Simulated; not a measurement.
# C2H6AlN: a spread of methods and bases

How do the results and run time of C2H6AlN respond when the settings are drawn wide?

Computed with an electronic-structure code, Gaussian basis. Level: the settings change from run to run.

## 1. The relaxed structure

The structure was relaxed beforehand with PBE0-D4 in a triple-zeta def2 set.

SMILES `C=[C](N)[AlH2]`, 10 atoms, charge 0, spin multiplicity 1.

Atoms are counted from 1 here; the program's logs count them from 0.

Bond lengths: C1–C2 1.348 Å, C1–H5 1.090 Å, C1–H6 1.083 Å, C2–N3 1.380 Å, C2–Al4 1.947 Å, N3–H7 1.004 Å, N3–H8 1.009 Å, Al4–H9 1.592 Å, Al4–H10 1.583 Å. Angles: C2–C1–H5 122.9°, C2–C1–H6 120.6°, H5–C1–H6 116.5°, C1–C2–N3 123.0°, C1–C2–Al4 113.7°, N3–C2–Al4 123.2°, C2–N3–H7 117.8°, C2–N3–H8 117.9°, H7–N3–H8 113.7°, C2–Al4–H9 120.2°, C2–Al4–H10 117.9°, H9–Al4–H10 121.9°.

Coordinates:

```xyz
10
C2H6AlN
C    -1.25557   -0.18363   -0.62516
C    -0.02319   -0.24710   -0.08314
N     0.79358   -1.35285   -0.20100
Al    0.46786    1.33782    0.93460
H    -1.67657   -0.98428   -1.23329
H    -1.88772    0.68011   -0.45968
H     1.77930   -1.22530   -0.05708
H     0.57166   -2.02939   -0.91591
H     1.93318    1.47678    1.54057
H    -0.61923    2.47665    1.10298
```

## 2. PBE/def2-TZVPD

This run has high accuracy.

The input, in.yaml:

```yaml
crystal:
  periodic: [false, false, false]
  atoms:
    - {symbol: C, position_ang: [-1.255569, -0.183631, -0.625165]}
    - {symbol: C, position_ang: [-0.023185, -0.247101, -0.083136]}
    - {symbol: N, position_ang: [0.793577, -1.352853, -0.200996]}
    - {symbol: Al, position_ang: [0.467856, 1.337820, 0.934597]}
    - {symbol: H, position_ang: [-1.676572, -0.984283, -1.233288]}
    - {symbol: H, position_ang: [-1.887719, 0.680107, -0.459680]}
    - {symbol: H, position_ang: [1.779304, -1.225303, -0.057077]}
    - {symbol: H, position_ang: [0.571661, -2.029387, -0.915908]}
    - {symbol: H, position_ang: [1.933183, 1.476779, 1.540572]}
    - {symbol: H, position_ang: [-0.619235, 2.476651, 1.102979]}
basis:
  gaussian: {orbitals: def2-TZVPD}
hamiltonian: {xc: {name: PBE}}
accuracy: high
```

Started as:

```
> dft run in.yaml --threads 2 --pin off --events-out ev --progress --plain --max-ram 4352MiB
```

Log:

```text
Functional definition: PBE
  name "PBE"
  cite "Perdew, Burke & Ernzerhof, Phys. Rev. Lett. 77, 3865 (1996) doi:10.1103/PhysRevLett.77.3865"
  parent pbe
  parameter kappa = 0.804
  parameter beta = 0.06672455060314922
  exchange = pbe_x(kappa = kappa, mu = beta*pi^2/3)
  correlation = pbe_c(beta = beta)
3537 factors; integrals over basis functions are off by at most 3.4e-9 eV
mean field evaluation 1: about -10236.9391 eV, gradient 7.7e1 eV
mean field evaluation 2: about -10171.3957 eV, gradient 1.6e2 eV
mean field evaluation 4: about -10250.2677 eV, gradient 1.3e1 eV
mean field evaluation 8: about -10250.7103 eV, gradient 6.2e-1 eV
mean field evaluation 16: about -10250.7148 eV, gradient 3.1e-5 eV
mean field -10250.71479925 eV, -376.7068206884 hartree, gradient 3.1e-8 eV, S^2 0.000000; 0 other end points of the search recorded, 0 dependent functions left out
reference -10250.71480423 eV, -376.7068208713 hartree; 19, 19 occupied and 189, 189 virtual orbitals, 3537 factors
Total energy: -10250.71480423 eV, -376.7068208713 hartree
```

It took 16 s on 2 threads of Arm Neoverse V1, shared host; peak memory 1.1 GiB.

## 3. B2PLYP/def2-TZVPP

Set apart from the defaults: coordinates scaled by 1.05, relativity set to none, high accuracy, the search for lower states set to off.

The input, in.yaml:

```yaml
crystal:
  periodic: [false, false, false]
  atoms:
    - {symbol: C, position_ang: [-1.318348, -0.192813, -0.656423]}
    - {symbol: C, position_ang: [-0.024344, -0.259456, -0.087292]}
    - {symbol: N, position_ang: [0.833256, -1.420496, -0.211045]}
    - {symbol: Al, position_ang: [0.491249, 1.404711, 0.981327]}
    - {symbol: H, position_ang: [-1.760401, -1.033497, -1.294952]}
    - {symbol: H, position_ang: [-1.982104, 0.714113, -0.482664]}
    - {symbol: H, position_ang: [1.868270, -1.286568, -0.059931]}
    - {symbol: H, position_ang: [0.600245, -2.130856, -0.961703]}
    - {symbol: H, position_ang: [2.029842, 1.550618, 1.617601]}
    - {symbol: H, position_ang: [-0.650197, 2.600483, 1.158128]}
basis:
  gaussian: {orbitals: def2-TZVPP}
hamiltonian: {xc: {name: B2PLYP}, pseudopotentials: {relativity: none}}
accuracy: high
scf: {lower_state_search: off}
output: {forces: true}
```

Launched as before.

Log:

```text
Functional definition: B2PLYP
  name "B2PLYP"
  cite "Grimme, J. Chem. Phys. 124, 034108 (2006) doi:10.1063/1.2148954"
  cite "Becke, Phys. Rev. A 38, 3098 (1988) doi:10.1103/PhysRevA.38.3098"
  cite "Lee, Yang & Parr, Phys. Rev. B 37, 785 (1988) doi:10.1103/PhysRevB.37.785"
  parameter a = 0.53
  parameter c = 0.27
  exchange = (1 - a)*b88_x + a*exact_x
  correlation = (1 - c)*lyp_c + c*(mp2_os + mp2_ss)
these checks for a lower state are left out or cut short: starts, cluster_reference, orbital_swaps, neighbouring_geometries, increment
3886 factors; integrals over basis functions are off by at most 4.5e-8 eV
mean field evaluation 1: about -10241.3712 eV, gradient 4.7e1 eV
mean field evaluation 2: about -10241.4739 eV, gradient 4.7e1 eV
mean field evaluation 4: about -10246.6663 eV, gradient 3.3e0 eV
mean field evaluation 8: about -10246.7020 eV, gradient 6.8e-1 eV
mean field evaluation 16: about -10246.7032 eV, gradient 1.8e-4 eV
mean field -10246.70315386 eV, -376.5593954394 hartree, gradient 4.4e-8 eV, S^2 0.000000; 0 other end points of the search recorded, 0 dependent functions left out
8 core orbitals not correlated: weight in the atoms' cores, before any rotation towards them, 1.000 or more for the frozen orbitals, at most 0.000 for the correlated occupied ones
reference -10246.70318302 eV, -376.5593965112 hartree; 11, 11 occupied and 200, 200 virtual orbitals, 3886 factors
second order -20.99474316 eV of doubles, -0.00000000 eV of singles
the calculation of the forces begins
Total energy: -10252.37176368 eV, -376.7677130079 hartree
Atom 0 at    -1.318348    -0.192813    -0.656423 Å, force     1.085974    -0.225529     0.414902 eV/Å
Atom 1 at    -0.024344    -0.259456    -0.087292 Å, force    -1.083201    -0.276613    -0.761656 eV/Å
Atom 2 at     0.833256    -1.420496    -0.211045 Å, force     0.026067     0.420335    -0.639777 eV/Å
Atom 3 at     0.491249     1.404711     0.981327 Å, force    -0.028497    -0.227279    -0.149477 eV/Å
Atom 4 at    -1.760401    -1.033497    -1.294952 Å, force     0.705956     1.257958     0.965468 eV/Å
Atom 5 at    -1.982104     0.714113    -0.482664 Å, force     1.097385    -1.396268    -0.208092 eV/Å
Atom 6 at     1.868270    -1.286568    -0.059931 Å, force    -2.006618    -0.128406    -0.416862 eV/Å
Atom 7 at     0.600245    -2.130856    -0.961703 Å, force     0.454827     1.451134     1.319183 eV/Å
Atom 8 at     2.029842     1.550618     1.617601 Å, force    -0.982320    -0.096485    -0.405681 eV/Å
Atom 9 at    -0.650197     2.600483     1.158128 Å, force     0.730426    -0.778846    -0.118008 eV/Å
Dipole moment:     0.202150    -0.157290    -0.156699 e Å
Checks for a lower state left out: starts, cluster_reference, orbital_swaps, neighbouring_geometries, increment
```

Wall time 64 s (2 threads of Arm Neoverse V1, shared host); peak memory 1.3 GiB.

Largest force 2.053 eV/Å, dipole 1.44 D.

## 4. wB97M-V/6-31++G**

The input, in.yaml:

```yaml
crystal:
  periodic: [false, false, false]
  atoms:
    - {symbol: C, position_ang: [-1.255569, -0.183631, -0.625165]}
    - {symbol: C, position_ang: [-0.023185, -0.247101, -0.083136]}
    - {symbol: N, position_ang: [0.793577, -1.352853, -0.200996]}
    - {symbol: Al, position_ang: [0.467856, 1.337820, 0.934597]}
    - {symbol: H, position_ang: [-1.676572, -0.984283, -1.233288]}
    - {symbol: H, position_ang: [-1.887719, 0.680107, -0.459680]}
    - {symbol: H, position_ang: [1.779304, -1.225303, -0.057077]}
    - {symbol: H, position_ang: [0.571661, -2.029387, -0.915908]}
    - {symbol: H, position_ang: [1.933183, 1.476779, 1.540572]}
    - {symbol: H, position_ang: [-0.619235, 2.476651, 1.102979]}
basis:
  gaussian: {orbitals: "6-31++G**"}
hamiltonian: {xc: {name: wB97M-V}}
```

The command is unchanged.

Log:

```text
Functional definition: wB97M-V
  name "wB97M-V"
  cite "Mardirossian & Head-Gordon, J. Chem. Phys. 144, 214110 (2016) doi:10.1063/1.4952647"
  cite "Becke, J. Chem. Phys. 107, 8554 (1997) doi:10.1063/1.475007"
  cite "Vydrov & Van Voorhis, J. Chem. Phys. 133, 244103 (2010) doi:10.1063/1.3521275"
  # Of w^i u^j: cxij and so on, Table III.
  parameter omega = 0.3/bohr
  parameter cx = 0.15
  parameter cx01 = 1.007
  parameter cx10 = 0.259
  parameter css00 = 0.443
  parameter css04 = -1.437
  parameter css10 = -4.535
  parameter css20 = -3.390
  parameter css43 = 4.278
  parameter cos00 = 1.000
  parameter cos10 = 1.358
  parameter cos20 = 2.924
  parameter cos21 = -8.812
  parameter cos60 = -1.390
  parameter cos61 = 9.142
  parameter b = 6.0
  parameter c = 0.01
  gx(w, u) = 1 - cx + cx01*u + cx10*w
  gss(w, u) = css00 + css04*u^4 + css10*w + css20*w^2 + css43*w^4*u^3
  gos(w, u) = cos00 + cos10*w + (cos20 + cos21*u)*w^2 + (cos60 + cos61*u)*w^6
  exchange = spin_sum(e_x_unif_sr(omega)*gx(b97_w, b97_u_x)) + cx*exact_x_sr(omega) + exact_x_lr(omega)
  correlation = spin_sum(e_c_pw_mod_same_spin*gss(b97_w, b97_u_same))
      + integral(e_c_pw_mod_opposite_spin*gos(b97_w_opposite, b97_u_opposite)) + vv10(b, c)
1185 factors; their error is unknown
299 factors; integrals over basis functions are off by at most 2.0e-5 eV
mean field evaluation 1: about -10248.9591 eV, gradient 5.2e1 eV
mean field evaluation 2: about -10250.9052 eV, gradient 4.4e1 eV
mean field evaluation 4: about -10255.2882 eV, gradient 2.3e0 eV
mean field evaluation 8: about -10255.3021 eV, gradient 6.5e-2 eV
mean field evaluation 16: about -10255.2836 eV, gradient 5.9e-5 eV
mean field -10255.28358334 eV, -376.8747204068 hartree, gradient 5.9e-5 eV, S^2 0.000000; 0 other end points of the search recorded, 0 dependent functions left out
reference -10255.28367758 eV, -376.8747238701 hartree; 19, 19 occupied and 97, 97 virtual orbitals, 1185 factors
Total energy: -10255.28367758 eV, -376.8747238701 hartree
```

Wall time 8 s (2 threads of Arm Neoverse V1, shared host).

## 5. RPA/aug-pcseg-2

This run has atoms shaken by 0.08 Å.

The input, in.yaml:

```yaml
crystal:
  periodic: [false, false, false]
  atoms:
    - {symbol: C, position_ang: [-1.323770, -0.193320, -0.742278]}
    - {symbol: C, position_ang: [-0.082399, -0.214021, -0.078189]}
    - {symbol: N, position_ang: [0.899889, -1.295509, -0.242478]}
    - {symbol: Al, position_ang: [0.423145, 1.255417, 0.923427]}
    - {symbol: H, position_ang: [-1.730926, -0.972267, -1.154593]}
    - {symbol: H, position_ang: [-1.917886, 0.696603, -0.327956]}
    - {symbol: H, position_ang: [1.786867, -1.393529, -0.062242]}
    - {symbol: H, position_ang: [0.665869, -2.016271, -0.958669]}
    - {symbol: H, position_ang: [1.964687, 1.338772, 1.435531]}
    - {symbol: H, position_ang: [-0.575720, 2.472616, 1.197973]}
basis:
  gaussian: {orbitals: aug-pcseg-2}
hamiltonian: {xc: {name: r2SCAN}}
correlation: {method: rpa}
```

The command is unchanged.

Log:

```text
Functional definition: r2SCAN
  name "r2SCAN"
  cite "Furness, Kaplan, Ning, Perdew & Sun, J. Phys. Chem. Lett. 11, 8208 (2020) doi:10.1021/acs.jpclett.0c02405"
  cite "Furness, Kaplan, Ning, Perdew & Sun, J. Phys. Chem. Lett. 11, 9248 (2020) doi:10.1021/acs.jpclett.0c03077"
  parent r2scan
  parameter k0 = 0.174
  parameter k1 = 0.065
  parameter a1 = 4.9479
  exchange = r2scan_x(k0 = k0, k1 = k1, a1 = a1)
  correlation = r2scan_c
1973 factors; integrals over basis functions are off by at most 8.2e-4 eV
mean field evaluation 1: about -10243.5465 eV, gradient 7.2e1 eV
mean field evaluation 2: about -10243.5467 eV, gradient 7.2e1 eV
mean field evaluation 4: about -10253.3873 eV, gradient 2.2e1 eV
mean field evaluation 8: about -10255.1270 eV, gradient 9.4e-1 eV
mean field evaluation 16: about -10255.1291 eV, gradient 4.8e-5 eV
mean field -10255.12906740 eV, -376.8690420509 hartree, gradient 4.1e-6 eV, S^2 0.000000; 0 other end points of the search recorded, 0 dependent functions left out
8 core orbitals not correlated: weight in the atoms' cores, before any rotation towards them, 1.000 or more for the frozen orbitals, at most 0.000 for the correlated occupied ones
reference -10218.66974394 eV, -375.5291866265 hartree; 11, 11 occupied and 307, 307 virtual orbitals, 1973 factors
Total energy: -10246.29418215 eV, -376.5443660063 hartree
```

It took 27 s on 2 threads of Arm Neoverse V1, shared host; peak memory 1.4 GiB.

## 6. B2PLYP/cc-pVDZ

Set apart from the defaults: a grid of angular degree 47.

The input, in.yaml:

```yaml
crystal:
  periodic: [false, false, false]
  atoms:
    - {symbol: C, position_ang: [-1.255569, -0.183631, -0.625165]}
    - {symbol: C, position_ang: [-0.023185, -0.247101, -0.083136]}
    - {symbol: N, position_ang: [0.793577, -1.352853, -0.200996]}
    - {symbol: Al, position_ang: [0.467856, 1.337820, 0.934597]}
    - {symbol: H, position_ang: [-1.676572, -0.984283, -1.233288]}
    - {symbol: H, position_ang: [-1.887719, 0.680107, -0.459680]}
    - {symbol: H, position_ang: [1.779304, -1.225303, -0.057077]}
    - {symbol: H, position_ang: [0.571661, -2.029387, -0.915908]}
    - {symbol: H, position_ang: [1.933183, 1.476779, 1.540572]}
    - {symbol: H, position_ang: [-0.619235, 2.476651, 1.102979]}
basis:
  gaussian: {orbitals: cc-pVDZ, final_grid: {core_spheres: 20, valence_spheres: 16, degree: 47}}
hamiltonian: {xc: {name: B2PLYP}}
output: {forces: true}
```

Same command.

Log:

```text
Functional definition: B2PLYP
  name "B2PLYP"
  cite "Grimme, J. Chem. Phys. 124, 034108 (2006) doi:10.1063/1.2148954"
  cite "Becke, Phys. Rev. A 38, 3098 (1988) doi:10.1103/PhysRevA.38.3098"
  cite "Lee, Yang & Parr, Phys. Rev. B 37, 785 (1988) doi:10.1103/PhysRevB.37.785"
  parameter a = 0.53
  parameter c = 0.27
  exchange = (1 - a)*b88_x + a*exact_x
  correlation = (1 - c)*lyp_c + c*(mp2_os + mp2_ss)
837 factors; integrals over basis functions are off by at most 1.3e-3 eV
mean field evaluation 1: about -10241.0711 eV, gradient 4.2e1 eV
mean field evaluation 2: about -10241.5003 eV, gradient 4.1e1 eV
mean field evaluation 4: about -10245.6687 eV, gradient 2.4e0 eV
mean field evaluation 8: about -10245.6998 eV, gradient 2.5e-1 eV
mean field evaluation 16: about -10245.7000 eV, gradient 5.5e-5 eV
mean field -10245.69996263 eV, -376.5225288417 hartree, gradient 9.2e-6 eV, S^2 0.000000; 0 other end points of the search recorded, 0 dependent functions left out
8 core orbitals not correlated: weight in the atoms' cores, before any rotation towards them, 1.000 or more for the frozen orbitals, at most 0.000 for the correlated occupied ones
reference -10245.70013159 eV, -376.5225350509 hartree; 11, 11 occupied and 71, 71 virtual orbitals, 837 factors
second order -16.94941824 eV of doubles, -0.00000000 eV of singles
the calculation of the forces begins
Total energy: -10250.27647451 eV, -376.6907125514 hartree
Atom 0 at    -1.255569    -0.183631    -0.625165 Å, force    -0.568896     0.028571    -0.268353 eV/Å
Atom 1 at    -0.023185    -0.247101    -0.083136 Å, force     0.469097     0.158326     0.232012 eV/Å
Atom 2 at     0.793577    -1.352853    -0.200996 Å, force     0.004074    -0.278449     0.283458 eV/Å
Atom 3 at     0.467856     1.337820     0.934597 Å, force     0.094442     0.201376     0.147087 eV/Å
Atom 4 at    -1.676572    -0.984283    -1.233288 Å, force    -0.105656    -0.230260    -0.173586 eV/Å
Atom 5 at    -1.887719     0.680107    -0.459680 Å, force    -0.190656     0.224037     0.043688 eV/Å
Atom 6 at     1.779304    -1.225303    -0.057077 Å, force     0.324379     0.051861    -0.022130 eV/Å
Atom 7 at     0.571661    -2.029387    -0.915908 Å, force    -0.043627    -0.190859    -0.265198 eV/Å
Atom 8 at     1.933183     1.476779     1.540572 Å, force     0.014960     0.017028     0.015660 eV/Å
Atom 9 at    -0.619235     2.476651     1.102979 Å, force     0.001883     0.018369     0.007363 eV/Å
Dipole moment:     0.216704    -0.211991    -0.173726 e Å
```

Wall time 9.5 s (2 threads of Arm Neoverse V1, shared host).

Largest force 0.630 eV/Å, dipole 1.68 D.

[end of part 1 of 2]
